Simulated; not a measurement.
# C2HF3O2: trial inputs and their diagnosis

3 inputs were typed for C2HF3O2. Each is run as it stands; the log then has to tell whether the result can be used.

Computed with an electronic-structure code, Gaussian basis. Level: the settings change from run to run.

### Step 1. The relaxed structure

The geometry comes from an earlier relaxation with PBE0-D4 in a triple-zeta def2 set; it is a stationary point, not always the lowest conformer.

SMILES `O=COC(F)(F)F`, 8 atoms, charge 0, spin multiplicity 1.

Atoms are counted from 1 here; the program's logs count them from 0.

Bond lengths: O1–C2 1.183 Å, C2–O3 1.369 Å, C2–H8 1.097 Å, O3–C4 1.376 Å, C4–F5 1.321 Å, C4–F6 1.322 Å, C4–F7 1.322 Å. Angles: O1–C2–O3 126.1°, O1–C2–H8 126.7°, O3–C2–H8 107.2°, C2–O3–C4 119.2°, O3–C4–F5 106.5°, O3–C4–F6 111.8°, O3–C4–F7 111.8°, F5–C4–F6 108.8°, F5–C4–F7 108.8°, F6–C4–F7 109.0°.

Coordinates:

| atom | x (Å) | y (Å) | z (Å) |
| --- | --- | --- | --- |
| O1 | 0.88304 | -0.99758 | 1.31148 |
| C2 | 0.00071 | -1.24883 | 0.56532 |
| O3 | -0.53810 | -0.39862 | -0.36184 |
| C4 | -0.03798 | 0.87826 | -0.47119 |
| F5 | -0.72937 | 1.47136 | -1.42782 |
| F6 | -0.18870 | 1.56189 | 0.65081 |
| F7 | 1.24112 | 0.87719 | -0.80709 |
| H8 | -0.53862 | -2.20077 | 0.48453 |

### Step 2. Input 1

Input file in.yaml:

```yaml
crystal:
  periodic: [false, false, false]
  atoms:
    - {symbol: O, position_ang: [0.883038, -0.997584, 1.311479]}
    - {symbol: C, position_ang: [0.000714, -1.248825, 0.565324]}
    - {symbol: O, position_ang: [-0.538096, -0.398617, -0.361841]}
    - {symbol: C, position_ang: [-0.037979, 0.878257, -0.471195]}
    - {symbol: F, position_ang: [-0.729375, 1.471363, -1.427821]}
    - {symbol: F, position_ang: [-0.188702, 1.561890, 0.650810]}
    - {symbol: F, position_ang: [-0.488620, -2.150771, 0.784530]}
    - {symbol: H, position_ang: [-0.538620, -2.200771, 0.484530]}
basis:
  gaussian: {orbitals: "6-31G*", fitting: {mean_field: def2-universal-jkfit}, final_grid: {core_spheres: 8, valence_spheres: 7, degree: 23}}
magnetization: {spin_polarized: true, initial_magnetization: 0}
hamiltonian: {xc: {name: wB97M-V}, pseudopotentials: {relativity: scalar}}
```

Started as:

```console
$ dft run in.yaml --threads 4 --pin off --events-out ev --progress --plain --max-ram 10444MiB
```

Standard output:

```text
Functional definition: wB97M-V
  name "wB97M-V"
  cite "Mardirossian & Head-Gordon, J. Chem. Phys. 144, 214110 (2016) doi:10.1063/1.4952647"
  cite "Becke, J. Chem. Phys. 107, 8554 (1997) doi:10.1063/1.475007"
  cite "Vydrov & Van Voorhis, J. Chem. Phys. 133, 244103 (2010) doi:10.1063/1.3521275"
  # Of w^i u^j: cxij and so on, Table III.
  parameter omega = 0.3/bohr
  parameter cx = 0.15
  parameter cx01 = 1.007
  parameter cx10 = 0.259
  parameter css00 = 0.443
  parameter css04 = -1.437
  parameter css10 = -4.535
  parameter css20 = -3.390
  parameter css43 = 4.278
  parameter cos00 = 1.000
  parameter cos10 = 1.358
  parameter cos20 = 2.924
  parameter cos21 = -8.812
  parameter cos60 = -1.390
  parameter cos61 = 9.142
  parameter b = 6.0
  parameter c = 0.01
  gx(w, u) = 1 - cx + cx01*u + cx10*w
  gss(w, u) = css00 + css04*u^4 + css10*w + css20*w^2 + css43*w^4*u^3
  gos(w, u) = cos00 + cos10*w + (cos20 + cos21*u)*w^2 + (cos60 + cos61*u)*w^6
  exchange = spin_sum(e_x_unif_sr(omega)*gx(b97_w, b97_u_x)) + cx*exact_x_sr(omega) + exact_x_lr(omega)
  correlation = spin_sum(e_c_pw_mod_same_spin*gss(b97_w, b97_u_same))
      + integral(e_c_pw_mod_opposite_spin*gos(b97_w_opposite, b97_u_opposite)) + vv10(b, c)
553 factors; integrals over basis functions are off by at most 5.1e-2 eV
553 factors; integrals over basis functions are off by at most 3.0e-7 eV
mean field evaluation 1: about -14217.4191 eV, gradient 5.1e1 eV
mean field evaluation 2: about -14217.2217 eV, gradient 5.6e1 eV
mean field evaluation 4: about -14226.6269 eV, gradient 3.3e0 eV
mean field evaluation 8: about -14226.7227 eV, gradient 1.6e-1 eV
mean field evaluation 16: about -14226.7222 eV, gradient 1.2e-3 eV
mean field evaluation 32: about -14217.8958 eV, gradient 5.1e1 eV
mean field -14226.92903518 eV, -522.8299986841 hartree, gradient 1.3e-5 eV, S^2 0.568529; 5 other end points of the search recorded, 0 dependent functions left out
reference -14226.92904899 eV, -522.8299991915 hartree; 28, 28 occupied and 79, 79 virtual orbitals, 553 factors
Total energy: -14226.92904899 eV, -522.8299991915 hartree
Relativity: scalar
```

Wall time 3.7 s (4 threads of AMD EPYC 9R45, shared host).

Diagnosis: The run converged, but a converged run isn't a right one. One atom was put on top of another. The shortest distance is 0.31 Å (F7–H8), against 1.10 Å in the relaxed molecule. Its energy is no property of the relaxed molecule. Cure: restore the atom's position.

### Step 3. Input 2

Input file in.yaml:

```yaml
crystal:
  periodic: [false, false, false]
  atoms:
    - {symbol: O, position_ang: [0.618127, -0.698309, 0.918035]}
    - {symbol: C, position_ang: [0.000500, -0.749295, 0.395727]}
    - {symbol: O, position_ang: [-0.376667, -0.239170, -0.253289]}
    - {symbol: C, position_ang: [-0.022787, 0.614780, -0.282717]}
    - {symbol: F, position_ang: [-0.510562, 0.882818, -0.999475]}
    - {symbol: F, position_ang: [-0.132091, 0.937134, 0.455567]}
    - {symbol: F, position_ang: [0.744672, 0.614031, -0.484251]}
    - {symbol: H, position_ang: [-0.323172, -1.540540, 0.290718]}
basis:
  gaussian: {orbitals: cc-pVDZ}
magnetization: {spin_polarized: true, initial_magnetization: 2}
hamiltonian: {xc: {name: SVWN5}}
scf: {lower_state_search: full}
output: {forces: true}
```

Launched as before.

Standard output:

```text
Functional definition: SVWN5
  name "SVWN5"
  cite "Dirac, Proc. Camb. Phil. Soc. 26, 376 (1930) doi:10.1017/S0305004100016108"
  cite "Slater, Phys. Rev. 81, 385 (1951) doi:10.1103/PhysRev.81.385"
  cite "Vosko, Wilk & Nusair, Can. J. Phys. 58, 1200 (1980) doi:10.1139/p80-159"
  exchange = slater_x
  correlation = vwn5_c
1096 factors; their error is unknown
mean field evaluation 1: about -14071.9761 eV, gradient 9.2e1 eV
mean field evaluation 2: about -14024.1513 eV, gradient 1.5e2 eV
mean field evaluation 4: about -14098.7731 eV, gradient 1.7e1 eV
mean field evaluation 8: about -14099.6859 eV, gradient 1.4e-1 eV
mean field evaluation 16: about -14099.6255 eV, gradient 3.0e-4 eV
mean field evaluation 32: about -14073.6855 eV, gradient 8.0e1 eV
mean field evaluation 64: about -14090.6700 eV, gradient 8.6e0 eV
mean field evaluation 96: about -14096.1687 eV, gradient 3.1e1 eV
mean field evaluation 128: about -14099.6255 eV, gradient 9.1e-5 eV
mean field evaluation 160: about -14099.6255 eV, gradient 1.8e-2 eV
mean field -14099.62548712 eV, -518.1516795822 hartree, gradient 2.6e-5 eV, S^2 2.000683; 10 other end points of the search recorded, 0 dependent functions left out
the calculation of the forces begins
reference -14099.62550529 eV, -518.1516802502 hartree; 29, 27 occupied and 74, 76 virtual orbitals, 1096 factors
Total energy: -14099.62550529 eV, -518.1516802502 hartree
Atom 0 at     0.618127    -0.698309     0.918035 Å, force   115.964630     4.531799   102.030469 eV/Å
Atom 1 at     0.000500    -0.749295     0.395727 Å, force   -71.865317   -48.184265   -35.535385 eV/Å
Atom 2 at    -0.376667    -0.239170    -0.253289 Å, force   -74.332753   -69.682863   -46.465391 eV/Å
Atom 3 at    -0.022787     0.614780    -0.282717 Å, force   -68.747339    -9.792807   -36.440637 eV/Å
Atom 4 at    -0.510562     0.882818    -0.999475 Å, force   -66.002227    53.738094   -91.363897 eV/Å
Atom 5 at    -0.132091     0.937134     0.455567 Å, force   -34.051826    87.961865   165.675888 eV/Å
Atom 6 at     0.744672     0.614031    -0.484251 Å, force   206.643060     0.576853   -56.559785 eV/Å
Atom 7 at    -0.323172    -1.540540     0.290718 Å, force    -7.608228   -19.148676    -1.341263 eV/Å
Dipole moment:     0.377894     1.183931    -0.021513 e Å
```

Wall time 1.9 s (4 threads of AMD EPYC 9R45, shared host).

What is wrong: It ended without an error, which proves nothing about the input. The geometry is squeezed well below its size. The shortest distance is 0.79 Å (C4–F7), against 1.10 Å in the relaxed molecule. It also asks for charge 0 and multiplicity 3, another species or state than the molecule above. Its energy is no property of the relaxed molecule. Cure: use the relaxed coordinates, and set charge and spin to those of the species named.

### Step 4. Input 3

Input file in.yaml:

```yaml
crystal:
  periodic: [false, false, false]
  atoms:
    - {symbol: O, position_ang: [0.883038, -0.997584, 1.311479]}
    - {symbol: C, position_ang: [0.000714, -1.248825, 0.565324]}
    - {symbol: O, position_ang: [-0.538096, -0.398617, -0.361841]}
    - {symbol: C, position_ang: [-0.037979, 0.878257, -0.471195]}
    - {symbol: F, position_ang: [-0.729375, 1.471363, -1.427821]}
    - {symbol: F, position_ang: [-0.188702, 1.561890, 0.650810]}
    - {symbol: F, position_ang: [1.241120, 0.877186, -0.807085]}
    - {symbol: H, position_ang: [-0.538620, -2.200771, 0.484530]}
basis:
  gaussian: {orbitals: def2-SVPD}
hamiltonian: {xc: {name: PBE1PBE}}
scf: {lower_state_search: full}
```

Same command.

Standard output:

```text
Error: YAML parse error: error: line 14 column 19: hamiltonian.xc: no functional is named "PBE1PBE"; the names, which are not case-sensitive, are SVWN5, SPW92, PBE, PBE0, PBEsol, revPBE, revPBE0, RPBE, rPW86-PBE, HSE06, wPBEh, LC-wPBE, HISS, HF, BLYP, B3LYP, B3LYP5, BHLYP, CAM-B3LYP, r2SCAN, r2SCANh, r2SCAN0, r2SCAN50, B97, wB97, wB97X, wB97X-V, B97M-V, wB97M-V, B2PLYP, B2GP-PLYP, PBE0-DH, PBE-QIDH
  --> <input>:14:19
   |
12 | basis:
13 |   gaussian: {orbitals: def2-SVPD}
14 | hamiltonian: {xc: {name: PBE1PBE}}
   |                   ^ hamiltonian.xc: no functional is named "PBE1PBE"; the names, which are not case-sensitive, are SVWN5, SPW92, PBE, PBE0, PBEsol, revPBE, revPBE0, RPBE, rPW86-PBE, HSE06, wPBEh, LC-wPBE, HISS, HF, BLYP, B3LYP, B3LYP5, BHLYP, CAM-B3LYP, r2SCAN, r2SCANh, r2SCAN0, r2SCAN50, B97, wB97, wB97X, wB97X-V, B97M-V, wB97M-V, B2PLYP, B2GP-PLYP, PBE0-DH, PBE-QIDH
15 | scf: {lower_state_search: full}
   |
```

Run time: 0.05 s. Hardware: 4 threads of AMD EPYC 9R45, shared host.

What is wrong: Refused before any calculation. The method's name isn't one that the program takes here. Fix: name a functional that the program knows.

### Step 5. How the tries ended

| input | level | ended | cause | time |
| --- | --- | --- | --- | --- |
| 1 | wB97M-V/6-31G* | converged | one atom was put on top of another | 3.7 s |
| 2 | SVWN5/cc-pVDZ | converged | the geometry is squeezed well below its size | 1.9 s |
| 3 | PBE1PBE/def2-SVPD | refused | the method's name isn't one that the program takes here | 0.05 s |

**Reading.** 2 converged, 1 refused. A refusal costs next to no computing time. The dangerous case is the input that converges on a wrong geometry, charge, spin, basis or grid: often only a look at the input shows it.
